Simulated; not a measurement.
# C5H7BCl2O2: a spread of methods and bases, part 2 of 2

Gaussian basis; the settings change from run to run. The steps go on from the part before.

## Step 9: wB97X-V/ANO-RCC-VTZP

File in.yaml:

```yaml
crystal:
  periodic: [false, false, false]
  atoms:
    - {symbol: C, position_ang: [1.646621, -1.959810, -0.630262]}
    - {symbol: C, position_ang: [0.917669, -0.726192, -0.251968]}
    - {symbol: C, position_ang: [-0.452515, -0.692621, -0.038951]}
    - {symbol: C, position_ang: [-1.061413, 0.540225, 0.143458]}
    - {symbol: C, position_ang: [-2.531813, 0.713826, 0.206819]}
    - {symbol: O, position_ang: [-0.380279, 1.622582, 0.242073]}
    - {symbol: B, position_ang: [1.101007, 1.595758, 0.407332]}
    - {symbol: Cl, position_ang: [1.464351, 1.601186, 2.208495]}
    - {symbol: Cl, position_ang: [1.815853, 2.994472, -0.494758]}
    - {symbol: O, position_ang: [1.641892, 0.328575, -0.161867]}
    - {symbol: H, position_ang: [2.214608, -1.777659, -1.545260]}
    - {symbol: H, position_ang: [0.974489, -2.803540, -0.771121]}
    - {symbol: H, position_ang: [2.370952, -2.193561, 0.154690]}
    - {symbol: H, position_ang: [-1.044312, -1.590144, -0.126607]}
    - {symbol: H, position_ang: [-3.060823, -0.219303, 0.025138]}
    - {symbol: H, position_ang: [-2.838992, 1.466618, -0.522420]}
    - {symbol: H, position_ang: [-2.796294, 1.099288, 1.195408]}
basis:
  gaussian: {orbitals: ANO-RCC-VTZP}
hamiltonian: {xc: {name: wB97X-V}}
output: {forces: true}
```

Started as:

```console
$ dft run in.yaml --threads 5 --pin off --events-out ev --progress --plain --max-ram 66560MiB --backend cuda --devices 0, --max-vram 37GiB
```

Log (excerpt; [...] marks lines left out):

```text
Functional definition: wB97X-V
  name "wB97X-V"
  cite "Mardirossian & Head-Gordon, Phys. Chem. Chem. Phys. 16, 9904 (2014) doi:10.1039/C3CP54374A"
  cite "Becke, J. Chem. Phys. 107, 8554 (1997) doi:10.1063/1.475007"
  cite "Vydrov & Van Voorhis, J. Chem. Phys. 133, 244103 (2010) doi:10.1063/1.3521275"
[...]
      + integral(e_c_pw_opposite_spin*poly(b97_u_opposite, cos0, cos1)) + vv10(b, c)
2816 factors; their error is unknown
690 factors; integrals over basis functions are off by at most 6.4e-6 eV
[...]
mean field -35200.50060766 eV, -1293.5945375752 hartree, gradient 5.4e-5 eV, S^2 0.000000; 0 other end points of the search recorded, 0 dependent functions left out
[...]
reference -35200.50060406 eV, -1293.5945374429 hartree; 46, 46 occupied and 360, 360 virtual orbitals, 2816 factors
Total energy: -35200.50060406 eV, -1293.5945374429 hartree
Relativity: scalar
[...]
Atom 7 at     1.464351     1.601186     2.208495 Å, force     0.019450    -0.003534     0.110465 eV/Å
Atom 8 at     1.815853     2.994472    -0.494758 Å, force     0.051896     0.097834    -0.053351 eV/Å
Atom 9 at     1.641892     0.328575    -0.161867 Å, force     0.151187     0.026723    -0.070396 eV/Å
Atom 10 at     2.214608    -1.777659    -1.545260 Å, force    -0.013023     0.013056    -0.005288 eV/Å
Atom 11 at     0.974489    -2.803540    -0.771121 Å, force    -0.017441    -0.012975    -0.002248 eV/Å
Atom 12 at     2.370952    -2.193561     0.154690 Å, force    -0.012947     0.007668     0.009402 eV/Å
Atom 13 at    -1.044312    -1.590144    -0.126607 Å, force    -0.014572    -0.021597    -0.002669 eV/Å
Atom 14 at    -3.060823    -0.219303     0.025138 Å, force    -0.004697    -0.019178    -0.005056 eV/Å
Atom 15 at    -2.838992     1.466618    -0.522420 Å, force     0.014373    -0.005670    -0.010993 eV/Å
Atom 16 at    -2.796294     1.099288     1.195408 Å, force     0.015474    -0.010146     0.000955 eV/Å
Dipole moment:    -0.905350    -1.279143    -0.433303 e Å
```

Wall time 22 s (1 × H100 (card shared with other runs) with 5 threads of AMD EPYC 7R13, shared host); peak host memory 1.8 GiB.

Largest force 0.300 eV/Å, dipole 7.81 D.

## Step 10: rPW86-PBE/def2-SVP

This run has D3(BJ) dispersion.

in.yaml: that of step 9 with these lines changed.

```diff
@@ -21,4 +21,3 @@
 basis:
-  gaussian: {orbitals: ANO-RCC-VTZP}
-hamiltonian: {xc: {name: wB97X-V}}
-output: {forces: true}
+  gaussian: {orbitals: def2-SVP}
+hamiltonian: {xc: {name: rPW86-PBE}, dispersion: d3bj}
```

Started as:

```console
$ dft run in.yaml --threads 5 --pin off --events-out ev --progress --plain --max-ram 66560MiB --backend cpu
```

Log:

```text
Functional definition: rPW86-PBE
  name "rPW86-PBE"
  cite "Murray, Lee & Langreth, J. Chem. Theory Comput. 5, 2754 (2009) doi:10.1021/ct900365q"
  cite "Perdew, Burke & Ernzerhof, Phys. Rev. Lett. 77, 3865 (1996) doi:10.1103/PhysRevLett.77.3865"
  parent pbe
  exchange = rpw86_x
  correlation = pbe_c
2026 factors; their error is unknown
mean field evaluation 1: about -35131.2233 eV, gradient 7.9e1 eV
mean field evaluation 2: about -35117.7753 eV, gradient 1.1e2 eV
mean field evaluation 4: about -35145.2971 eV, gradient 8.0e0 eV
mean field evaluation 8: about -35145.4486 eV, gradient 2.2e-1 eV
mean field evaluation 16: about -35145.3466 eV, gradient 5.8e-4 eV
mean field -35145.34656332 eV, -1291.5676638306 hartree, gradient 4.9e-5 eV, S^2 0.000000; 0 other end points of the search recorded, 0 dependent functions left out
reference -35145.34668331 eV, -1291.5676682400 hartree; 46, 46 occupied and 137, 137 virtual orbitals, 2026 factors
Total energy: -35145.87454698 eV, -1291.5870668721 hartree
```

It took 3.9 s on 5 threads of AMD EPYC 7R13, shared host.

## Step 11: The runs in one table

| level | charge | multiplicity | geometry | functions | energy (eV) | time |
| --- | --- | --- | --- | --- | --- | --- |
| HSE06/aug-pcseg-2 | 0 | 1 | relaxed | 629 | -35103.715 | 20 s |
| BLYP/STO-3G | 0 | 1 | shaken | 65 | -34697.294 | 1.3 s |
| revPBE0/6-31G* | 0 | 1 | shaken | 172 | -35108.596 | 11 s |
| wB97X-V/def2-mTZVP | 0 | 1 | relaxed | 227 | -35116.190 | 44 s |
| B3LYP/def2-SVP | -1 | 2 | shaken | 183 | -35104.776 | 6 s |
| CAM-B3LYP/STO-3G | 0 | 1 | relaxed | 65 | -34774.350 | 1.1 s |
| r2SCAN50/def2-TZVPD | 0 | 1 | relaxed | 457 | -35114.305 | 20 s |
| wB97X-V/ANO-RCC-VTZP | 0 | 1 | relaxed | 406 | -35200.501 | 22 s |
| rPW86-PBE/def2-SVP | 0 | 1 | relaxed | 183 | -35145.875 | 3.9 s |

## Step 12: What came out

The summary covers parts 1 to 2.

```
                                         quantity                     value
                                             runs                         9
                                         quickest   CAM-B3LYP/STO-3G, 1.1 s
                                          slowest  wB97X-V/def2-mTZVP, 44 s
spread of total energies, same state and geometry                  426.2 eV
```

What this shows: Run time spans a factor of 40, from CAM-B3LYP/STO-3G to wB97X-V/def2-mTZVP. The jobs differ in tasks and options as well as level. Total energies at one charge and spin differ by 426 eV between levels, so only differences within one level mean anything. Some of these runs are scalar-relativistic and others not, which shifts the totals of all-electron atoms past neon by eV; core potentials, where a basis has them, take the core out of the total altogether. At the PBE0-D4/def2-TZVP geometry and in the same state, runs without warnings or point charges leave forces up to 0.30 eV/Å (wB97X-V/ANO-RCC-VTZP), against 26.5 eV/Å where the atoms were moved.
